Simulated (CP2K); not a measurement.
# HfTeS (P3m1) in CP2K: notebook, part 3 of 3

CP2K 2026.2.

### Step 4. Band structure, r2SCAN

hftes_bands.inp reads:

```
&GLOBAL
  PROJECT hftes_bands
  RUN_TYPE ENERGY_FORCE
  PRINT_LEVEL LOW
&END GLOBAL
&FORCE_EVAL
  METHOD QS
  STRESS_TENSOR ANALYTICAL
  &DFT
    BASIS_SET_FILE_NAME BASIS_MOLOPT_UZH
    POTENTIAL_FILE_NAME POTENTIAL_UZH
    &MGRID
      CUTOFF 675
      REL_CUTOFF 60
      NGRIDS 4
    &END MGRID
    &QS
      METHOD GPW
      EPS_DEFAULT 1.0E-9
    &END QS
    &KPOINTS
      SCHEME MONKHORST-PACK 8 8 4
      GAMMA_CENTERED T
      SYMMETRY T
      SYMMETRY_BACKEND SPGLIB
    &END KPOINTS
    &SCF
      SCF_GUESS ATOMIC
      EPS_SCF 1.0E-6
      MAX_SCF 100
      ADDED_MOS 15
      CHOLESKY OFF
      EPS_EIGVAL 1.0E-7
      &DIAGONALIZATION ON
        ALGORITHM STANDARD
      &END DIAGONALIZATION
      &MIXING ON
        METHOD BROYDEN_MIXING
        ALPHA 0.4
        BETA 1.5
        NBUFFER 8
      &END MIXING
      &SMEAR ON
        METHOD FERMI_DIRAC
        ELECTRONIC_TEMPERATURE 300.56
      &END SMEAR
    &END SCF
    &XC
      &XC_FUNCTIONAL
        &MGGA_X_R2SCAN
        &END MGGA_X_R2SCAN
        &MGGA_C_R2SCAN
        &END MGGA_C_R2SCAN
      &END XC_FUNCTIONAL
    &END XC
    &PRINT
      &KPOINTS ON
      &END KPOINTS
      &MULLIKEN ON
      &END MULLIKEN
      &MO ON
        ENERGIES T
        OCCUPATION_NUMBERS T
        &EACH
          QS_SCF 0
        &END EACH
        ADD_LAST NUMERIC
      &END MO
      &BAND_STRUCTURE
        FILE_NAME bands.bs
        ADDED_MOS 4
        &KPOINT_SET
          UNITS B_VECTOR
          NPOINTS 8
          SPECIAL_POINT GAMMA 0.00000000 0.00000000 0.00000000
          SPECIAL_POINT M 0.50000000 0.00000000 0.00000000
          SPECIAL_POINT K 0.33333333 0.33333333 0.00000000
          SPECIAL_POINT GAMMA 0.00000000 0.00000000 0.00000000
          SPECIAL_POINT A 0.00000000 0.00000000 0.50000000
          SPECIAL_POINT L 0.50000000 0.00000000 0.50000000
          SPECIAL_POINT H 0.33333333 0.33333333 0.50000000
          SPECIAL_POINT A 0.00000000 0.00000000 0.50000000
        &END KPOINT_SET
        &KPOINT_SET
          UNITS B_VECTOR
          NPOINTS 8
          SPECIAL_POINT L 0.50000000 0.00000000 0.50000000
          SPECIAL_POINT M 0.50000000 0.00000000 0.00000000
        &END KPOINT_SET
        &KPOINT_SET
          UNITS B_VECTOR
          NPOINTS 8
          SPECIAL_POINT K 0.33333333 0.33333333 0.00000000
          SPECIAL_POINT H 0.33333333 0.33333333 0.50000000
        &END KPOINT_SET
      &END BAND_STRUCTURE
    &END PRINT
  &END DFT
  &SUBSYS
    &CELL
      A 3.8153823525 0.0000000000 0.0000000000
      B -1.9076911762 3.3042180424 0.0000000000
      C 0.0000000000 0.0000000000 6.6061161862
      PERIODIC XYZ
    &END CELL
    &COORD
      Hf  -0.0000000002 2.2028120284 0.1972687367
      Te  0.0000000000 0.0000000000 4.9375777778
      S   1.9076911765 1.1014060140 1.4712762779
    &END COORD
    &KIND Hf
      BASIS_SET TZVP-MOLOPT-SCAN-GTH-q12
      POTENTIAL GTH-SCAN-q12
    &END KIND
    &KIND Te
      BASIS_SET TZVP-MOLOPT-SCAN-GTH-q6
      POTENTIAL GTH-SCAN-q6
    &END KIND
    &KIND S
      BASIS_SET TZVP-MOLOPT-SCAN-GTH-q6
      POTENTIAL GTH-SCAN-q6
    &END KIND
    &PRINT
      &ATOMIC_COORDINATES ON
      &END ATOMIC_COORDINATES
      &CELL ON
      &END CELL
      &SYMMETRY ON
      &END SYMMETRY
    &END PRINT
  &END SUBSYS
  &PRINT
    &FORCES ON
    &END FORCES
    &STRESS_TENSOR ON
    &END STRESS_TENSOR
  &END PRINT
&END FORCE_EVAL
```

Potentials or basis: POTENTIAL_UZH Hf GTH-SCAN-q12, Te GTH-SCAN-q6, S GTH-SCAN-q6; TZVP-MOLOPT-SCAN-GTH basis.

Run with:

```
OMP_NUM_THREADS=2 cp2k.psmp -i hftes_bands.inp -o hftes_bands.out
```

hftes_bands.out:

```text

 CP2K| version string:                                       CP2K version 2026.2
 CP2K| Input file name                                           hftes_bands.inp

 GLOBAL| Force Environment number                                              1
 GLOBAL| Basis set file name                                    BASIS_MOLOPT_UZH
 GLOBAL| Potential file name                                       POTENTIAL_UZH
 GLOBAL| MM Potential file name                                     MM_POTENTIAL
 GLOBAL| Coordinate file name                                      __STD_INPUT__
 GLOBAL| Method name                                                        CP2K
 GLOBAL| Project name                                                hftes_bands
 GLOBAL| Run type                                                   ENERGY_FORCE
 GLOBAL| FFT library                                                       FFTW3
 GLOBAL| Diagonalization library                                       ScaLAPACK
 GLOBAL| Cholesky decomposition library                                ScaLAPACK
 GLOBAL| DGEMM library                                                      BLAS
 GLOBAL| Direct generalized diagonalization requested                          F
 GLOBAL| Matrix multiplication library                                 ScaLAPACK
 GLOBAL| Global print level                                                  LOW
 GLOBAL| Total number of message passing processes                             1
 GLOBAL| Number of threads for this process                                    2
 GLOBAL| CPU model name                                 Intel(R) Xeon(R) 6975P-C

 CELL| Volume [angstrom^3]:                                            83.282350
 CELL| Vector a [angstrom]:       3.815     0.000     0.000   |a| =     3.815382
 CELL| Vector b [angstrom]:      -1.908     3.304     0.000   |b| =     3.815382
 CELL| Vector c [angstrom]:       0.000     0.000     6.606   |c| =     6.606116
 CELL| Angle (b,c), alpha [degree]:                                    90.000000
 CELL| Angle (a,c), beta  [degree]:                                    90.000000
 CELL| Angle (a,b), gamma [degree]:                                   120.000000
 CELL| Numerically orthorhombic:                                              NO
 CELL| Periodicity                                                           XYZ

 CELL_REF| Volume [angstrom^3]:                                        83.282350
 CELL_REF| Vector a [angstrom     3.815     0.000     0.000   |a| =     3.815382
 CELL_REF| Vector b [angstrom    -1.908     3.304     0.000   |b| =     3.815382
 CELL_REF| Vector c [angstrom     0.000     0.000     6.606   |c| =     6.606116
 CELL_REF| Angle (b,c), alpha [degree]:                                90.000000
 CELL_REF| Angle (a,c), beta  [degree]:                                90.000000
 CELL_REF| Angle (a,b), gamma [degree]:                               120.000000
 CELL_REF| Numerically orthorhombic:                                          NO
 CELL_REF| Periodicity                                                       XYZ
[... 9 lines left out ...]
 TOTAL NUMBERS AND MAXIMUM NUMBERS

  Total number of            - Atomic kinds:                                   3
                             - Atoms:                                          3
                             - Shell sets:                                     3
                             - Shells:                                        25
                             - Primitive Cartesian functions:                 13
                             - Cartesian basis functions:                     77
                             - Spherical basis functions:                     69

  Maximum angular momentum of- Orbital basis functions:                        3
                             - Local part of the GTH pseudopotential:          2
                             - Non-local part of the GTH pseudopotential:      4

 MODULE QUICKSTEP: ATOMIC COORDINATES IN ANGSTROM

   Atom Kind Element         X             Y             Z       Z(eff)     Mass
      1    1 Hf   72     -0.000000      2.202812      0.197269  12.0000 178.4900
      2    2 Te   52      0.000000      0.000000      4.937578   6.0000 127.6000
[... 105 lines left out ...]
    11 Broy./Diag. 0.40E+00    1.5     0.00023388       -68.0523529304 -2.48E-04
    12 Broy./Diag. 0.40E+00    1.4     0.00011074       -68.0522951390  5.78E-05
    13 Broy./Diag. 0.40E+00    1.5     0.00003737       -68.0522811499  1.40E-05
    14 Broy./Diag. 0.40E+00    1.3     0.00002884       -68.0523109641 -2.98E-05
    15 Broy./Diag. 0.40E+00    1.4     0.00000567       -68.0523221680 -1.12E-05
    16 Broy./Diag. 0.40E+00    1.3     0.00000528       -68.0523603130 -3.81E-05
    17 Broy./Diag. 0.40E+00    1.3     0.00000091       -68.0523746523 -1.43E-05

  *** SCF run converged in    17 steps ***

  Electronic density on regular grids:        -23.9999999940        0.0000000060
  Core density on regular grids:               23.9999999656       -0.0000000344
  Total charge density on r-space grids:       -0.0000000284
  Total charge density g-space grids:          -0.0000000284

  Overlap energy of the core charge distribution:               0.00000000051721
  Self energy of the core charge distribution:               -115.31163444157403
  Core Hamiltonian energy:                                     24.78237693426126
  Hartree energy:                                              32.70339760720044
  Exchange-correlation energy:                                -10.22650680076180
  Electronic entropic energy:                                  -0.00000795214971
  Fermi energy:                                                 0.20013537125521

  Total energy:                                               -68.05237465225956
  Total energy (extrapolated to T->0):                        -68.05237067618471

 MO| EIGENVALUES AND OCCUPATION NUMBERS FOR K POINT 1
 MO|
 MO|  Index      Eigenvalue [a.u.]        Eigenvalue [eV]             Occupation
 MO|      1              -2.136151             -58.127637               2.000000
 MO|      2              -0.995996             -27.102423               2.000000
 MO|      3              -0.994707             -27.067361               2.000000
 MO|      4              -0.992648             -27.011333               2.000000
 MO|      5              -0.305747              -8.319800               2.000000
 MO|      6              -0.202330              -5.505671               2.000000
[... 461 lines left out ...]
 MO|     26               0.705614              19.200726               0.000000
 MO|     27               0.747405              20.337918               0.000000
 MO| Sum:                                                              24.000000
 MO| E(Fermi):            0.200135 a.u.          5.445960 eV
 MO| Band gap:            0.090560 a.u.          2.464274 eV

 [... the levels of further k-points ...]

 !-----------------------------------------------------------------------------!
                     Mulliken Population Analysis

 #  Atom  Element  Kind  Atomic population                           Net charge
       1     Hf       1         11.278617                              0.721383
       2     Te       2          6.073737                             -0.073737
       3     S        3          6.647646                             -0.647646
 # Total charge                             24.000000                  0.000000

 !-----------------------------------------------------------------------------!

 KPOINTS| Band Structure Calculation
 KPOINTS| Number of k-point sets                                               3
 KPOINTS| Number of added MOs/bands                                            4
 KPOINTS| Number of k-points in set    1                                      57
 KPOINTS| In units of b-vector [2pi/Bohr]
 KPOINTS| Special point     1       GAMMA     0.000000     0.000000     0.000000
 KPOINTS| Special point     2           M     0.500000     0.000000     0.000000
 KPOINTS| Special point     3           K     0.333333     0.333333     0.000000
 KPOINTS| Special point     4       GAMMA     0.000000     0.000000     0.000000
 KPOINTS| Special point     5           A     0.000000     0.000000     0.500000
 KPOINTS| Special point     6           L     0.500000     0.000000     0.500000
 KPOINTS| Special point     7           H     0.333333     0.333333     0.500000
 KPOINTS| Special point     8           A     0.000000     0.000000     0.500000
 KPOINTS| Number of k-points in set    2                                       9
 KPOINTS| In units of b-vector [2pi/Bohr]
 KPOINTS| Special point     1           L     0.500000     0.000000     0.500000
 KPOINTS| Special point     2           M     0.500000     0.000000     0.000000
 KPOINTS| Number of k-points in set    3                                       9
 KPOINTS| In units of b-vector [2pi/Bohr]
 KPOINTS| Special point     1           K     0.333333     0.333333     0.000000
 KPOINTS| Special point     2           H     0.333333     0.333333     0.500000

 ENERGY| Total FORCE_EVAL ( QS ) energy [hartree]            -68.052370178023864

 FORCES| Atomic forces [hartree/bohr]
 FORCES|   Atom     x               y               z               |f|
 FORCES|      1  2.05295119E-09  1.43438932E-08 -1.03826224E-03   1.03826224E-03
 FORCES|      2  2.25601292E-10 -3.26258458E-08  3.78310738E-03   3.78310738E-03
 FORCES|      3 -2.52467143E-09  1.83585828E-08 -2.58354478E-03   2.58354478E-03
 FORCES| Sum    -2.46118948E-10  7.66301295E-11  1.61300361E-04
 FORCES| Total atomic force                                       1.61300361E-04

 STRESS| Analytical stress tensor [bar]
 STRESS|                        x                   y                   z
 STRESS|      x       -8.86300559223E+03  -2.30157408173E-02  -4.23486324332E-03
 STRESS|      y       -2.30157408173E-02  -8.86291756819E+03   8.96271699842E-02
 STRESS|      z       -4.23486324332E-03   8.96271699842E-02  -1.09572454767E+04
 STRESS| 1/3 Trace                                            -9.56105621238E+03
 STRESS| Determinant                                          -8.60714510522E+11

 STRESS| Eigenvectors and eigenvalues of the analytical stress tensor [bar]
 STRESS|                        1                   2                   3
 STRESS| Eigenvalues  -1.09572454806E+04  -8.86301124678E+03  -8.86291190980E+03
 STRESS|      x           0.000002021678      0.971119781262     -0.238592477747
 STRESS|      y          -0.000042795172      0.238592477613      0.971119780354
 STRESS|      z           0.999999999082      0.000008247315      0.000042041595
```

It took 30 s on 2 threads of Intel Xeon 6975P-C (Granite Rapids), shared host; peak memory 0.5 GiB.

Results:

| Quantity | Value |
| --- | --- |
| Free energy | -1851.7992 eV |
| Pressure | -1.0 GPa |
| Largest force | 0.195 eV/Å |
| Band gap on the k mesh | 0.18 eV, indirect (least direct gap 0.85 eV) |
| Band gap along the path | 0.18 eV, indirect (least direct gap 0.85 eV) |
| Mulliken charges | Hf +0.72; Te -0.07; S -0.65 e |

Forces in eV/Å, atoms in the order of the input:
```
Hf   0.000  0.000 -0.053
Te   0.000  0.000  0.195
S    0.000  0.000 -0.133
```

Stress tensor (GPa, compression positive):
```
-0.89  0.00  0.00
 0.00 -0.89  0.00
 0.00  0.00 -1.10
```

Levels at the corners of the path, in eV from the valence-band top:
| point | band 9 | band 10 | band 11 | band 12 | band 13 | band 14 | band 15 | band 16 |
| --- | --- | --- | --- | --- | --- | --- | --- | --- |
| Γ | -4.14 | -1.33 | 0.00 | 0.00 | 0.85 | 0.85 | 1.58 | 3.68 |
| M | -3.95 | -3.67 | -2.64 | -1.50 | 0.29 | 2.50 | 2.52 | 3.99 |
| K | -4.14 | -3.36 | -2.96 | -2.66 | 1.55 | 1.83 | 2.61 | 3.65 |
| Γ | -4.14 | -1.33 | 0.00 | 0.00 | 0.85 | 0.85 | 1.58 | 3.68 |
| A | -4.13 | -2.82 | -0.08 | -0.08 | 0.83 | 0.83 | 1.83 | 4.57 |
| L | -3.99 | -3.40 | -2.05 | -1.40 | 0.18 | 2.48 | 2.52 | 4.06 |
| H | -4.47 | -3.27 | -2.83 | -2.60 | 1.55 | 1.80 | 2.11 | 4.02 |
| A | -4.13 | -2.82 | -0.08 | -0.08 | 0.83 | 0.83 | 1.83 | 4.57 |
| L | -3.99 | -3.40 | -2.05 | -1.40 | 0.18 | 2.48 | 2.52 | 4.06 |
| M | -3.95 | -3.67 | -2.64 | -1.50 | 0.29 | 2.50 | 2.52 | 3.99 |
| K | -4.14 | -3.36 | -2.96 | -2.66 | 1.55 | 1.83 | 2.61 | 3.65 |
| H | -4.47 | -3.27 | -2.83 | -2.60 | 1.55 | 1.80 | 2.11 | 4.02 |

Caveat: Mulliken charges move with the basis; spin-orbit coupling is left out, which moves the levels of the heavy elements; the basis of atomic orbitals isn't converged, which shifts pressures, moduli and gaps.

### Step 5. The runs side by side

| level | potentials or basis | smearing | EPS_DEFAULT | NGRIDS | bands added on the path | CUTOFF of the grids | gap on the mesh (eV) | pressure (GPa) | largest force (eV/Å) |
| --- | --- | --- | --- | --- | --- | --- | --- | --- | --- |
| PBEsol | POTENTIAL_UZH Hf GTH-PBE-q12, Te GTH-PBE-q6, S GTH-PBE-q6; TZVP-MOLOPT-PBE-GTH basis | fermi-dirac 0.05 eV | 1.0E-9 | 5 | 6 | 450 Ry | none | -1.3 | 0.24 |
| LDA | GTH_POTENTIALS Hf GTH-PADE-q12, Te GTH-PADE-q6, S GTH-PADE-q6; TZVP-MOLOPT-PBE-GTH basis | fermi-dirac 0.05 eV | 1.0E-10 | 5 | 6 | 450 Ry | none | -6.8 | 0.20 |
| r2SCAN | POTENTIAL_UZH Hf GTH-SCAN-q12, Te GTH-SCAN-q6, S GTH-SCAN-q6; TZVP-MOLOPT-SCAN-GTH basis | fermi-dirac 0.0259 eV | 1.0E-9 | 4 | 4 | 675 Ry | 0.18 | -1.0 | 0.19 |

Alike in all rows: task band structure; no spin polarisation; cell as given; k mesh 8 × 8 × 4.

Caveats: spin-orbit coupling is left out, which moves the levels of the heavy elements; the basis of atomic orbitals isn't converged, which shifts pressures, moduli and gaps; the potentials were made for another functional, which shifts forces and pressure (some runs); this functional lacks dispersion, which binds the layers, so the pressure and a relaxed spacing across them are unreliable (some runs).

Total energies depend on the potentials used, so only differences within one code and one set of settings carry meaning.
